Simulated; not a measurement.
**3 structures of Cd: ranking of polymorphs by energy from a Python script**

Aim: a ranking of polymorphs by energy, for 3 structures of Cd, run from a script.

Program: an electronic-structure code, driven from Python. Level of theory: DFT LDA, plane waves, PAW. These are calculated values, not measurements.

### 1 The system

Cd Im-3m: It takes space group Im-3m (No. 229, cubic). Conventional cell: a = 3.569 Å, b = 3.569 Å, c = 3.569 Å, α = 90.00°, β = 90.00°, γ = 90.00°. Cd (site symmetry m-3m) is surrounded by 8 Cd at 3.09 Å.

Cd P6_3/mmc: It takes space group P6_3/mmc (No. 194, hexagonal). The conventional cell has a = 3.093 Å, b = 3.093 Å, c = 10.431 Å, α = 90.00°, β = 90.00°, γ = 120.00°. Around Cd (site symmetry -3m) lie 12 Cd at 3.09 to 3.16 Å. Cd (site symmetry -6m2) has 12 Cd at 3.09 to 3.16 Å as nearest neighbours.

Cd P6_3/mmc: It takes space group P6_3/mmc (No. 194, hexagonal). Conventional cell: a = 2.979 Å, b = 2.979 Å, c = 5.618 Å, α = 90.00°, β = 90.00°, γ = 120.00°. Cd (site symmetry -6m2) is surrounded by 12 Cd at 2.98 to 3.29 Å.

The script holds or builds the structure itself.

### 2 The script

cd_polymorphs.py

```python
"""Relative energies of Cd phases, after relaxing atoms and volume at fixed cell shape."""

import csv

import dft as az
import numpy as np
import spglib

config = {
    "cutoff": 450,
    "kspacing": 0.3,
    "filling": "fermi_dirac",
    "width_ev": 0.1,
}

PHASES = {
    "Im-3m": (
        [[-1.784322, 1.784322, 1.784322], [1.784322, -1.784322, 1.784322], [1.784322, 1.784322, -1.784322]],
        [
            ("Cd", [0.0, 0.0, 0.0]),
        ],
    ),
    "P6_3/mmc": (
        [[3.093068, 0.0, 0.0], [-1.546534, 2.678675, 0.0], [0.0, 0.0, 10.430737]],
        [
            ("Cd", [0.0, 0.0, 0.0]),
            ("Cd", [1 / 3, 2 / 3, 0.25]),
            ("Cd", [0.0, 0.0, 0.5]),
            ("Cd", [2 / 3, 1 / 3, 0.75]),
        ],
    ),
    "P6_3/mmcb": (
        [[2.97887, 0.0, 0.0], [-1.489435, 2.579777, 0.0], [0.0, 0.0, 5.61765]],
        [
            ("Cd", [1 / 3, 2 / 3, 0.25]),
            ("Cd", [2 / 3, 1 / 3, 0.75]),
        ],
    ),
}


def build(vectors, sites):
    crystal = az.Crystal(lattice=az.Lattice.of(vectors))
    for symbol, position in sites:
        crystal = crystal.atom(symbol, position)
    return crystal


def run_phase(name, crystal):
    calc = crystal.calculation()
    calc = calc.functional(az.Functional.LDA)
    calc = calc.basis(config["cutoff"])
    calc = calc.kpoints(spacing=config["kspacing"])
    calc = calc.occupations(config["filling"], width=config["width_ev"])
    calc = calc.stress()
    calc = calc.band_table()
    calc = calc.relax(force_tolerance=0.03, fix_cell=["shape"])
    return calc.run()


def space_group(outcome):
    sites = outcome.report["lattice"]["sites"]
    kinds = sorted({site["symbol"] for site in sites})
    cell = (outcome.lattice.cell_ang, [site["position_frac"] for site in sites], [kinds.index(site["symbol"]) for site in sites])
    return spglib.get_spacegroup(cell, symprec=0.01)


def pressure_gpa(outcome):
    return float(np.trace(outcome.report["stress_gpa"]) / 3)


def main() -> None:
    phases = {name: build(*cell) for name, cell in PHASES.items()}

    done = {name: run_phase(name, crystal) for name, crystal in phases.items()}

    energy = {name: o.report["energy_sigma0_ev"] / len(o.lattice.sites) for name, o in done.items()}
    lowest = min(energy.values())
    rows = [(name, len(o.lattice.sites), 1000 * (energy[name] - lowest), space_group(o), pressure_gpa(o)) for name, o in done.items()]
    rows.sort(key=lambda row: row[2])
    with open("polymorphs.csv", "w", newline="") as handle:
        writer = csv.writer(handle)
        writer.writerow(["phase", "atoms", "dE (meV/atom)", "space group", "P (GPa)"])
        writer.writerows([round(v, 4) if isinstance(v, float) else v for v in row] for row in rows)
    print(open("polymorphs.csv").read())


if __name__ == "__main__":
    main()
```

### 3 The calls as engine input

The package turns the script's settings into the engine's input (first run):

```yaml
crystal:
  lattice:
    - [-1.784322, 1.784322, 1.784322]
    - [1.784322, -1.784322, 1.784322]
    - [1.784322, 1.784322, -1.784322]
  atoms:
    - { symbol: Cd, position: [0.0, 0.0, 0.0] }
basis:
  ecutwfc: 450.0
kpoints:
  mp_grid:
    kspacing: 0.3
hamiltonian:
  xc: lda
scf:
  occupations:
    method: fermi_dirac
    width: 0.1
relax:
  f_tol: 0.03
  cell:
    fix: [shape]
output:
  stress: true
  eigenvalues: true
```

### 4 Launch

Launch:

```console
$ python cd_polymorphs.py
```

What it wrote:

```text
phase,atoms,dE (meV/atom),space group,P (GPa)
P6_3/mmc,4,0.0,P6_3/mmc (194),-0.0002
P6_3/mmcb,2,12.8282,P6_3/mmc (194),-0.0153
Im-3m,1,89.2836,Im-3m (229),-0.0214
```

It took 32 s on 1 thread of Arm Neoverse V2, shared host; peak memory 0.44 GiB.

### 5 Inputs of later runs

The engine's inputs for the other runs:

Run 2, against run 1:

```diff
@@ -3,3 +3,3 @@
-    - [-1.784322, 1.784322, 1.784322]
-    - [1.784322, -1.784322, 1.784322]
-    - [1.784322, 1.784322, -1.784322]
+    - [3.093068, 0.0, 0.0]
+    - [-1.546534, 2.678675, 0.0]
+    - [0.0, 0.0, 10.430737]
@@ -7,0 +8,3 @@
+    - { symbol: Cd, position: [0.3333333333333333, 0.6666666666666666, 0.25] }
+    - { symbol: Cd, position: [0.0, 0.0, 0.5] }
+    - { symbol: Cd, position: [0.6666666666666666, 0.3333333333333333, 0.75] }
```

Run 3, against run 1:

```diff
@@ -3,3 +3,3 @@
-    - [-1.784322, 1.784322, 1.784322]
-    - [1.784322, -1.784322, 1.784322]
-    - [1.784322, 1.784322, -1.784322]
+    - [2.97887, 0.0, 0.0]
+    - [-1.489435, 2.579777, 0.0]
+    - [0.0, 0.0, 5.61765]
@@ -7 +7,2 @@
-    - { symbol: Cd, position: [0.0, 0.0, 0.0] }
+    - { symbol: Cd, position: [0.3333333333333333, 0.6666666666666666, 0.25] }
+    - { symbol: Cd, position: [0.6666666666666666, 0.3333333333333333, 0.75] }
```

### 6 The runs side by side

From the records of these 3 runs:

```
run        system  space group at the end  energy from run 2 (meV/atom)  final volume (Å³/atom)  pressure (GPa)  SCF cycles in all  CPU time (s)
  1   Cd (1 atom)                   Im-3m                         89.28                   20.36           -0.02                 26           3.1
  2  Cd (4 atoms)                P6_3/mmc                          0.00                   19.78            0.00                 35            21
  3  Cd (2 atoms)                P6_3/mmc                         12.83                   20.12           -0.02                 26           7.2
```

Energies are extrapolated to zero smearing width, as in the script. 

### 7 Path of the relaxation of run 1

Relaxation path:

| step | E - E(step 1) (eV/cell) | largest force component (eV/Å) | pressure (GPa) | volume (Å³) |
| --- | --- | --- | --- | --- |
| 1 | 0.0000 | 0.0000 | -4.79 | 22.72 |
| 2 | -0.0400 | 0.0000 | -0.57 | 20.56 |
| 3 | -0.0404 | 0.0000 | 0.18 | 20.30 |
| 4 | -0.0404 | 0.0000 | 0.00 | 20.36 |
| 5 | -0.0401 | 0.0000 | -0.02 | 20.36 |

Step 1 is the start. The walk judges its steps with a correction for the finite basis (Pulay term) that this column leaves out, so accepted steps can climb here and lower ones be refused.

Lengths and angles in the start's conventional setting:

|  | before | after | change |
| --- | --- | --- | --- |
| a (Å) | 3.569 | 3.440 | -3.6 % |
| b (Å) | 3.569 | 3.440 | -3.6 % |
| c (Å) | 3.569 | 3.440 | -3.6 % |
| volume (Å³/atom) | 22.72 | 20.36 | -10.4 % |
| shortest distance (Å) | 3.091 | 2.979 | -3.6 % |
| space group (0.01 Å) | Im-3m | Im-3m | same |

Forces and stress were held to the start's 48 operations: a distortion of lower symmetry was not tested.

### 8 The relaxation of run 3, step by step

The steps of the relaxation:

```csv
step,energy from step 1 (eV/cell),largest force component (eV/Å),pressure (GPa),volume (Å³)
1,0.0000,0.0000,-3.88,43.17
2,-0.0359,0.0000,1.41,39.48
3,-0.0389,0.0000,-0.25,40.40
4,-0.0390,0.0000,0.00,40.25
5,-0.0386,0.0000,-0.02,40.25
```

Step 1 is the start. The walk judges its steps with a correction for the finite basis (Pulay term) that this column leaves out, so accepted steps can climb here and lower ones be refused.

|  | before | after | change |
| --- | --- | --- | --- |
| a (Å) | 2.979 | 2.910 | -2.3 % |
| b (Å) | 2.979 | 2.910 | -2.3 % |
| c (Å) | 5.618 | 5.488 | -2.3 % |
| volume (Å³/atom) | 21.59 | 20.12 | -6.8 % |
| shortest distance (Å) | 2.979 | 2.910 | -2.3 % |
| space group (0.01 Å) | P6_3/mmc | P6_3/mmc | same |

The run keeps the 24 symmetry operations of the start, so it could not have lowered the symmetry.

### 9 Results

| quantity | value |
| --- | --- |
| runs compared | 3 |
| lowest | run 2 (Cd (4 atoms)) |
| next above it by | 12.8 meV/atom |

What this shows: Of those tried, run 2 (Cd (4 atoms)) is lowest; run 3 (Cd (2 atoms)) lies 12.8 meV/atom above it. The dearest, run 2 (Cd (4 atoms)), took some 6.8 times as long as run 1 (Cd (1 atom)). In run 1, the volume shrank by 10.4 % over 3 moves, and the space group stayed Im-3m. In run 3, over 3 moves the cell shrank by 6.8 % in volume, and the space group stayed P6_3/mmc. Notes:
- For the metals among these phases the mesh is modest: their energies are good to some meV an atom at best.
- The smearing is wide enough that free energy and stress hold a thermal part of the electrons.
- Only the volume is relaxed, with the cell's shape held, which can hide stresses and change volumes much.
- The cells come from databases of deposited and of computed structures, and not all need be stable phases.
- The ranking holds among these structures alone, at zero temperature; the ground state may be another structure. Differences under a few tens of meV an atom lie within the error of mesh and functional.
